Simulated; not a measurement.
# Ionisation of Kr⁺: one atom, several choices of relativity

Aim: the ionisation energy of Kr⁺ ([Ar] 3d10 4s2 4p5) to Kr²⁺ ([Ar] 3d10 4s2 4p4) for each choice of relativity, and which comes nearest the tabulated value.

Method: Kohn-Sham, PBEsol, spin-unpolarised, spherical densities. Code: a radial shooting solver on a logarithmic mesh, Libxc functionals.

**Experimental background.**

NIST Atomic Spectra Database reports: ionisation energy of Kr⁺ 24.3598 eV.

The results are compared with them further down.

### Step 1. The system

- element: krypton (Z = 36)
- charge: +1
- electrons: 35
- configuration: [Ar] 3d10 4s2 4p5
- ion: Kr²⁺, [Ar] 3d10 4s2 4p4
- choices: non-relativistic; scalar-relativistic; Dirac, 2j+1 shares; Dirac, low j first; scalar-relativistic, finite nucleus; Dirac, 2j+1 shares, finite nucleus; Dirac, c × 0.75; Dirac, c × 100; Dirac, c × 10

In the logs a row gives level, spin channel, occupation and eigenvalue; Etot, Ekin, Encl (electron-nucleus), Eh (Hartree) and Exc are energies, all in hartree; err is the last residual, it the number of iterations.

### Step 2. non-relativistic: Kr⁺

Input:

```text
Z 36
configuration [Ar] 3d10 4s2 4p5
relativity non-relativistic
functional pbe_sol,pbe_sol
spin unpolarised
nucleus point
```

Standard output:

```text
1s      1   2.0000        -510.86647131
2s      1   2.0000         -66.76892453
2p      1   6.0000         -60.45697247
3s      1   2.0000          -9.76707880
3p      1   6.0000          -7.52420489
3d      1  10.0000          -3.49879263
4s      1   2.0000          -1.21342346
4p      1   5.0000          -0.71845898
Etot -2751.164588584443
Ekin 2749.442810684038
Encl -6564.147048340106
Eh 1156.563690145403
Exc -93.02404107377725
err 1.6388270587625897e-09
it 14
```

The top filled level is 4p, -19.550 eV.

Sizes of the orbitals, from the radial functions (bohr):

| level | occupation | energy (eV) | <r> | outermost maximum (interpolated) | 90 % within | nodes |
| --- | --- | --- | --- | --- | --- | --- |
| 1s | 2 | -13901.4 | 0.04247 | 0.0281 | 0.0756 | 0 |
| 2s | 2 | -1816.9 | 0.1879 | 0.158 | 0.290 | 1 |
| 2p | 6 | -1645.1 | 0.1619 | 0.125 | 0.264 | 0 |
| 3s | 2 | -265.78 | 0.5419 | 0.477 | 0.805 | 2 |
| 3p | 6 | -204.74 | 0.5456 | 0.468 | 0.831 | 1 |
| 3d | 10 | -95.207 | 0.5536 | 0.410 | 0.906 | 0 |
| 4s | 2 | -33.019 | 1.566 | 1.35 | 2.31 | 3 |
| 4p | 5 | -19.550 | 1.833 | 1.53 | 2.77 | 2 |

Radial density 4πr²ρ:

| r (bohr) | 4πr²ρ (e/bohr) |
| --- | --- |
| 0.00139 | 0.7116 |
| 0.00208 | 1.507 |
| 0.00310 | 3.117 |
| 0.00463 | 6.215 |
| 0.00691 | 11.74 |
| 0.0103 | 20.49 |
| 0.0152 | 31.55 |
| 0.0227 | 41.49 |
| 0.0339 | 43.72 |
| 0.0506 | 38.15 |
| 0.0755 | 38.74 |
| 0.113 | 50.87 |
| 0.168 | 47.88 |
| 0.251 | 30.98 |
| 0.374 | 35.24 |
| 0.558 | 30.94 |
| 0.826 | 11.79 |
| 1.23 | 5.761 |
| 1.84 | 4.072 |
| 2.74 | 1.107 |
| 4.09 | 0.08686 |

### Step 3. non-relativistic: Kr²⁺

Input:

```text
Z 36
configuration [Ar] 3d10 4s2 4p4
relativity non-relativistic
functional pbe_sol,pbe_sol
spin unpolarised
nucleus point
```

Standard output:

```text
1s      1   2.0000        -511.37495837
2s      1   2.0000         -67.27070645
2p      1   6.0000         -60.95969629
3s      1   2.0000         -10.26334584
3p      1   6.0000          -8.02035831
3d      1  10.0000          -3.99415464
4s      1   2.0000          -1.65459967
4p      1   4.0000          -1.13724176
Etot -2750.2397901646536
Ekin 2748.5491119653534
Encl -6545.889759725296
Eh 1139.708591899824
Exc -92.60773430453449
err 2.088240998448145e-09
it 14
```

non-relativistic gives an ionisation energy of 25.165 eV.

### Step 4. scalar-relativistic: Kr⁺

Input:

```text
Z 36
configuration [Ar] 3d10 4s2 4p5
relativity scalar-relativistic
functional pbe_sol,pbe_sol
spin unpolarised
nucleus point
c 137.035999084
```

Standard output:

```text
1s      1   2.0000        -520.38078447
2s      1   2.0000         -68.91037470
2p      1   6.0000         -60.99465490
3s      1   2.0000         -10.12159749
3p      1   6.0000          -7.60185350
3d      1  10.0000          -3.42851370
4s      1   2.0000          -1.24874873
4p      1   5.0000          -0.71830336
Etot -2787.9538766446253
Ekin 2851.524153038138
Encl -6711.828041691942
Eh 1166.6466262762547
Exc -94.29661426707587
err 1.885107905057148e-09
it 14
```

Highest occupied level: 4p at -19.546 eV.

### Step 5. scalar-relativistic: Kr²⁺

Input:

```text
Z 36
configuration [Ar] 3d10 4s2 4p4
relativity scalar-relativistic
functional pbe_sol,pbe_sol
spin unpolarised
nucleus point
c 137.035999084
```

Standard output:

```text
1s      1   2.0000        -520.89125707
2s      1   2.0000         -69.41409720
2p      1   6.0000         -61.49926439
3s      1   2.0000         -10.61991136
3p      1   6.0000          -8.09995953
3d      1  10.0000          -3.92568123
4s      1   2.0000          -1.69361930
4p      1   4.0000          -1.13872594
Etot -2787.0286226178528
Ekin 2850.62944382921
Encl -6693.502122389695
Eh 1149.7236299312754
Exc -93.87957398864327
err 1.7924879559586396e-09
it 14
```

Δ-SCF with scalar-relativistic: 25.177 eV.

### Step 6. Dirac, 2j+1 shares: Kr⁺

Input:

```text
Z 36
configuration [Ar] 3d10 4s2 4p5
relativity Dirac
functional pbe_sol,pbe_sol
spin unpolarised
j_filling average
nucleus point
c 137.035999084
```

Standard output:

```text
1s1/2   1   2.0000        -520.18991978
2s1/2   1   2.0000         -68.87537481
2p1/2   1   2.0000         -62.29903692
2p3/2   1   4.0000         -60.32302092
3s1/2   1   2.0000         -10.11720500
3p1/2   1   2.0000          -7.79583481
3p3/2   1   4.0000          -7.50486103
3d3/2   1   4.0000          -3.45559159
3d5/2   1   6.0000          -3.40767821
4s1/2   1   2.0000          -1.24836719
4p1/2   1   1.6667          -0.73616278
4p3/2   1   3.3333          -0.70959972
Etot -2788.167719267736
Ekin 2863.0370989109215
Encl -6724.239664578412
Eh 1167.4530827569124
Exc -94.41823635715812
err 1.8887937181903473e-09
it 14
```

4p3/2 is the highest filled level (-19.309 eV).

### Step 7. Dirac, 2j+1 shares: Kr²⁺

Input: that of step 6 with these lines changed.

```diff
@@ -1,3 +1,3 @@
 Z 36
-configuration [Ar] 3d10 4s2 4p5
+configuration [Ar] 3d10 4s2 4p4
 relativity Dirac
```

Standard output:

```text
1s1/2   1   2.0000        -520.70045644
2s1/2   1   2.0000         -69.37912158
2p1/2   1   2.0000         -62.80377778
2p3/2   1   4.0000         -60.82761287
3s1/2   1   2.0000         -10.61551457
3p1/2   1   2.0000          -8.29405570
3p3/2   1   4.0000          -8.00290323
3d3/2   1   4.0000          -3.95280132
3d5/2   1   6.0000          -3.90480353
4s1/2   1   2.0000          -1.69318302
4p1/2   1   1.3333          -1.15865108
4p3/2   1   2.6667          -1.12892744
Etot -2787.242164596571
Ekin 2862.1408893251537
Encl -6705.911823287242
Eh 1150.5299495389954
Exc -94.00118017347758
err 1.8157487998249052e-09
it 14
```

Δ-SCF with Dirac, 2j+1 shares: 25.186 eV.

### Step 8. Dirac, low j first: Kr⁺

Input:

```text
Z 36
configuration [Ar] 3d10 4s2 4p5
relativity Dirac
functional pbe_sol,pbe_sol
spin unpolarised
j_filling energy
nucleus point
c 137.035999084
```

Standard output:

```text
1s1/2   1   2.0000        -520.18719506
2s1/2   1   2.0000         -68.87301627
2p1/2   1   2.0000         -62.29666250
2p3/2   1   4.0000         -60.32065141
3s1/2   1   2.0000         -10.11492698
3p1/2   1   2.0000          -7.79356436
3p3/2   1   4.0000          -7.50259345
3d3/2   1   4.0000          -3.45335909
3d5/2   1   6.0000          -3.40544748
4s1/2   1   2.0000          -1.24710791
4p1/2   1   2.0000          -0.73511676
4p3/2   1   3.0000          -0.70858209
Etot -2788.1765688913506
Ekin 2863.0642623555045
Encl -6724.346792411614
Eh 1167.5264142997048
Exc -94.42045313494609
err 1.8916353496150587e-09
it 14
```

The top filled level is 4p3/2, -19.282 eV.

### Step 9. Dirac, low j first: Kr²⁺

Input: that of step 8 with these lines changed.

```diff
@@ -1,3 +1,3 @@
 Z 36
-configuration [Ar] 3d10 4s2 4p5
+configuration [Ar] 3d10 4s2 4p4
 relativity Dirac
```

Standard output:

```text
1s1/2   1   2.0000        -520.69478854
2s1/2   1   2.0000         -69.37427030
2p1/2   1   2.0000         -62.79889138
2p3/2   1   4.0000         -60.82273740
3s1/2   1   2.0000         -10.61084669
3p1/2   1   2.0000          -8.28940485
3p3/2   1   4.0000          -7.99825900
3d3/2   1   4.0000          -3.94823381
3d5/2   1   6.0000          -3.90023993
4s1/2   1   2.0000          -1.69062139
4p1/2   1   2.0000          -1.15645459
4p3/2   1   2.0000          -1.12678186
Etot -2787.2619633882764
Ekin 2862.201653453572
Encl -6706.136392463047
Eh 1150.678594403622
Exc -94.00581878242318
err 1.8111981074094804e-09
it 14
```

Dirac, low j first gives an ionisation energy of 24.888 eV.

### Step 10. scalar-relativistic, finite nucleus: Kr⁺

Input:

```text
Z 36
configuration [Ar] 3d10 4s2 4p5
relativity scalar-relativistic
functional pbe_sol,pbe_sol
spin unpolarised
nucleus finite rms 4.1884 fm
c 137.035999084
```

Standard output:

```text
1s      1   2.0000        -520.37067461
2s      1   2.0000         -68.90934910
2p      1   6.0000         -60.99473667
3s      1   2.0000         -10.12143457
3p      1   6.0000          -7.60187030
3d      1  10.0000          -3.42852607
4s      1   2.0000          -1.24872992
4p      1   5.0000          -0.71830582
Etot -2787.930110672934
Ekin 2851.4412999898655
Encl -6711.719912170471
Eh 1166.6446462833646
Exc -94.29614477569326
err 1.9061762312219034e-09
it 14
```

4p is the highest filled level (-19.546 eV).

### Step 11. scalar-relativistic, finite nucleus: Kr²⁺

Input: that of step 10 with these lines changed.

```diff
@@ -1,3 +1,3 @@
 Z 36
-configuration [Ar] 3d10 4s2 4p5
+configuration [Ar] 3d10 4s2 4p4
 relativity scalar-relativistic
```

Standard output:

```text
1s      1   2.0000        -520.88114786
2s      1   2.0000         -69.41307219
2p      1   6.0000         -61.49934680
3s      1   2.0000         -10.61974898
3p      1   6.0000          -8.09997693
3d      1  10.0000          -3.92569420
4s      1   2.0000          -1.69359978
4p      1   4.0000          -1.13872899
Etot -2787.004853880579
Ekin 2850.5465813784595
Encl -6693.393962977481
Eh 1149.7216312839969
Exc -93.87910356555423
err 1.8254562266565943e-09
it 14
```

Δ-SCF with scalar-relativistic, finite nucleus: 25.178 eV.

### Step 12. Dirac, 2j+1 shares, finite nucleus: Kr⁺

Input:

```text
Z 36
configuration [Ar] 3d10 4s2 4p5
relativity Dirac
functional pbe_sol,pbe_sol
spin unpolarised
j_filling average
nucleus finite rms 4.1884 fm
c 137.035999084
```

Standard output:

```text
1s1/2   1   2.0000        -520.17982583
2s1/2   1   2.0000         -68.87435148
2p1/2   1   2.0000         -62.29911059
2p3/2   1   4.0000         -60.32310290
3s1/2   1   2.0000         -10.11704250
3p1/2   1   2.0000          -7.79585027
3p3/2   1   4.0000          -7.50487786
3d3/2   1   4.0000          -3.45560419
3d5/2   1   6.0000          -3.40769065
4s1/2   1   2.0000          -1.24834844
4p1/2   1   1.6667          -0.73616517
4p3/2   1   3.3333          -0.70960218
Etot -2788.1439244676176
Ekin 2862.9456659213206
Encl -6724.122894826496
Eh 1167.4510496691432
Exc -94.41774523158541
err 1.8907202620859007e-09
it 14
```

Highest occupied level: 4p3/2 at -19.309 eV.

### Step 13. Dirac, 2j+1 shares, finite nucleus: Kr²⁺

Input: that of step 12 with these lines changed.

```diff
@@ -1,3 +1,3 @@
 Z 36
-configuration [Ar] 3d10 4s2 4p5
+configuration [Ar] 3d10 4s2 4p4
 relativity Dirac
```

Standard output:

```text
1s1/2   1   2.0000        -520.69036314
2s1/2   1   2.0000         -69.37809884
2p1/2   1   2.0000         -62.80385208
2p3/2   1   4.0000         -60.82769549
3s1/2   1   2.0000         -10.61535259
3p1/2   1   2.0000          -8.29407175
3p3/2   1   4.0000          -8.00292066
3d3/2   1   4.0000          -3.95281451
3d5/2   1   6.0000          -3.90481657
4s1/2   1   2.0000          -1.69316356
4p1/2   1   1.3333          -1.15865404
4p3/2   1   2.6667          -1.12893049
Etot -2787.218367059066
Ekin 2862.049445823108
Encl -6705.795022911123
Eh 1150.52789815061
Exc -94.00068812166094
err 1.8160830967739753e-09
it 14
```

Dirac, 2j+1 shares, finite nucleus gives an ionisation energy of 25.186 eV.

### Step 14. Dirac, c × 0.75: Kr⁺

Input:

```text
Z 36
configuration [Ar] 3d10 4s2 4p5
relativity Dirac
functional pbe_sol,pbe_sol
spin unpolarised
j_filling average
nucleus point
c 102.777
```

Standard output:

```text
1s1/2   1   2.0000        -527.91838806
2s1/2   1   2.0000         -70.63750140
2p1/2   1   2.0000         -63.83582319
2p3/2   1   4.0000         -60.20515377
3s1/2   1   2.0000         -10.41259953
3p1/2   1   2.0000          -8.02517884
3p3/2   1   4.0000          -7.48757174
3d3/2   1   4.0000          -3.42034504
3d5/2   1   6.0000          -3.33577576
4s1/2   1   2.0000          -1.27805197
4p1/2   1   1.6667          -0.75124879
4p3/2   1   3.3333          -0.70242780
Etot -2818.800045810356
Ekin 2961.1326456187653
Encl -6860.721607307916
Eh 1176.3769484085
Exc -95.58803252970512
err 2.0080458422214386e-09
it 14
```

The top filled level is 4p3/2, -19.114 eV.

### Step 15. Dirac, c × 0.75: Kr²⁺

Input: that of step 14 with these lines changed.

```diff
@@ -1,3 +1,3 @@
 Z 36
-configuration [Ar] 3d10 4s2 4p5
+configuration [Ar] 3d10 4s2 4p4
 relativity Dirac
```

Standard output:

```text
1s1/2   1   2.0000        -528.43058348
2s1/2   1   2.0000         -71.14281973
2p1/2   1   2.0000         -64.34218021
2p3/2   1   4.0000         -60.71123408
3s1/2   1   2.0000         -10.91253118
3p1/2   1   2.0000          -8.52504079
3p3/2   1   4.0000          -7.98711765
3d3/2   1   4.0000          -3.91902264
3d5/2   1   6.0000          -3.83430110
4s1/2   1   2.0000          -1.72578118
4p1/2   1   1.3333          -1.17672021
4p3/2   1   2.6667          -1.12210686
Etot -2817.8736626664054
Ekin 2960.233173046343
Encl -6842.3361724734805
Eh 1159.3997890410105
Exc -95.17045228027854
err 2.801941435091087e-09
it 14
```

Dirac, c × 0.75 gives an ionisation energy of 25.208 eV.

### Step 16. Dirac, c × 100: Kr⁺

Input:

```text
Z 36
configuration [Ar] 3d10 4s2 4p5
relativity Dirac
functional pbe_sol,pbe_sol
spin unpolarised
j_filling average
nucleus point
c 13703.59991
```

Standard output:

```text
1s1/2   1   2.0000        -510.86737179
2s1/2   1   2.0000         -66.76912693
2p1/2   1   2.0000         -60.45714973
2p3/2   1   4.0000         -60.45696000
3s1/2   1   2.0000          -9.76711228
3p1/2   1   2.0000          -7.52423085
3p3/2   1   4.0000          -7.52420310
3d3/2   1   4.0000          -3.49878842
3d5/2   1   6.0000          -3.49878359
4s1/2   1   2.0000          -1.21342678
4p1/2   1   1.6667          -0.71846066
4p3/2   1   3.3333          -0.71845811
Etot -2751.16816533186
Ekin 2749.453541078693
Encl -6564.162280296947
Eh 1156.5647487759002
Exc -93.02417488950653
err 1.6388464099374456e-09
it 14
```

The top filled level is 4p3/2, -19.550 eV.

### Step 17. Dirac, c × 100: Kr²⁺

Input: that of step 16 with these lines changed.

```diff
@@ -1,3 +1,3 @@
 Z 36
-configuration [Ar] 3d10 4s2 4p5
+configuration [Ar] 3d10 4s2 4p4
 relativity Dirac
```

Standard output:

```text
1s1/2   1   2.0000        -511.37585905
2s1/2   1   2.0000         -67.27090906
2p1/2   1   2.0000         -60.95987375
2p3/2   1   4.0000         -60.95968400
3s1/2   1   2.0000         -10.26337952
3p1/2   1   2.0000          -8.02038448
3p3/2   1   4.0000          -8.02035672
3d3/2   1   4.0000          -3.99415062
3d5/2   1   6.0000          -3.99414578
4s1/2   1   2.0000          -1.65460336
4p1/2   1   1.3333          -1.13724381
4p3/2   1   2.6667          -1.13724096
Etot -2750.243366851526
Ekin 2748.5598421866644
Encl -6545.904984801938
Eh 1139.7096438050899
Exc -92.60786804134233
err 2.08834252911603e-09
it 14
```

Dirac, c × 100 gives an ionisation energy of 25.165 eV.

### Step 18. Dirac, c × 10: Kr⁺

Input:

```text
Z 36
configuration [Ar] 3d10 4s2 4p5
relativity Dirac
functional pbe_sol,pbe_sol
spin unpolarised
j_filling average
nucleus point
c 1370.35999
```

Standard output:

```text
1s1/2   1   2.0000        -510.95654868
2s1/2   1   2.0000         -66.78917327
2p1/2   1   2.0000         -60.47470503
2p3/2   1   4.0000         -60.45572418
3s1/2   1   2.0000          -9.77042835
3p1/2   1   2.0000          -7.52680217
3p3/2   1   4.0000          -7.52402635
3d3/2   1   4.0000          -3.49837177
3d5/2   1   6.0000          -3.49788862
4s1/2   1   2.0000          -1.21375656
4p1/2   1   1.6667          -0.71862745
4p3/2   1   3.3333          -0.71837234
Etot -2751.5223804466896
Ekin 2750.5164360139606
Encl -6565.670970477915
Eh 1156.6695819305428
Exc -93.03742791327772
err 1.6422204930642154e-09
it 14
```

4p3/2 is the highest filled level (-19.548 eV).

### Step 19. Dirac, c × 10: Kr²⁺

Input: that of step 18 with these lines changed.

```diff
@@ -1,3 +1,3 @@
 Z 36
-configuration [Ar] 3d10 4s2 4p5
+configuration [Ar] 3d10 4s2 4p4
 relativity Dirac
```

Standard output:

```text
1s1/2   1   2.0000        -511.46505581
2s1/2   1   2.0000         -67.29097455
2p1/2   1   2.0000         -60.97744870
2p3/2   1   4.0000         -60.95846643
3s1/2   1   2.0000         -10.26671559
3p1/2   1   2.0000          -8.02297605
3p3/2   1   4.0000          -8.02019843
3d3/2   1   4.0000          -3.99375205
3d5/2   1   6.0000          -3.99326807
4s1/2   1   2.0000          -1.65496859
4p1/2   1   1.3333          -1.13744659
4p3/2   1   2.6667          -1.13716103
Etot -2750.5975759578737
Ekin 2749.6227198924107
Encl -6547.412993680212
Eh 1139.813811085609
Exc -92.62111325568135
err 2.0933512341578783e-09
it 14
```

Δ-SCF with Dirac, c × 10: 25.165 eV.

### Step 20. Results

| relativity | E(Kr⁺) (hartree) | Δ-SCF (eV) | −ε(HOMO) (eV) | <r> HOMO (bohr) | error (eV) |
| --- | --- | --- | --- | --- | --- |
| non-relativistic | -2751.16459 | 25.165 | 19.550 | 1.833 | +0.81 |
| scalar-relativistic | -2787.95388 | 25.177 | 19.546 | 1.826 | +0.82 |
| Dirac, 2j+1 shares | -2788.16772 | 25.186 | 19.309 | 1.839 | +0.83 |
| Dirac, low j first | -2788.17657 | 24.888 | 19.282 | 1.839 | +0.53 |
| scalar-relativistic, finite nucleus | -2787.93011 | 25.178 | 19.546 | 1.826 | +0.82 |
| Dirac, 2j+1 shares, finite nucleus | -2788.14392 | 25.186 | 19.309 | 1.839 | +0.83 |
| Dirac, c × 0.75 | -2818.80005 | 25.208 | 19.114 | 1.843 | +0.85 |
| Dirac, c × 100 | -2751.16817 | 25.165 | 19.550 | 1.833 | +0.81 |
| Dirac, c × 10 | -2751.52238 | 25.165 | 19.548 | 1.833 | +0.81 |

What this shows: The NIST Atomic Spectra Database lists 24.360 eV (measured). Nearest is Dirac, low j first (+0.53 eV off), farthest Dirac, 2j+1 shares, finite nucleus (+0.83 eV). Runs with a scaled speed of light are not ranked. The ionisation energies span 0.32 eV, the total energies of Kr⁺ 1840 eV (scaled speeds of light included): most of the change in the total cancels in the difference. From the non-relativistic level to Dirac, 2j+1 shares, finite nucleus the 1s level goes from -13901.4 to -14154.8 eV and the ionisation energy moves by +0.02 eV. Levels marked c × scale the speed of light and are no model of nature. Spin polarisation and multiplet splitting of open shells are left out at every level.

Time and hardware: 18 timed runs behind this needed 0.07 to 0.1 s of wall time each (median 0.1 s), on one thread (processor not recorded).
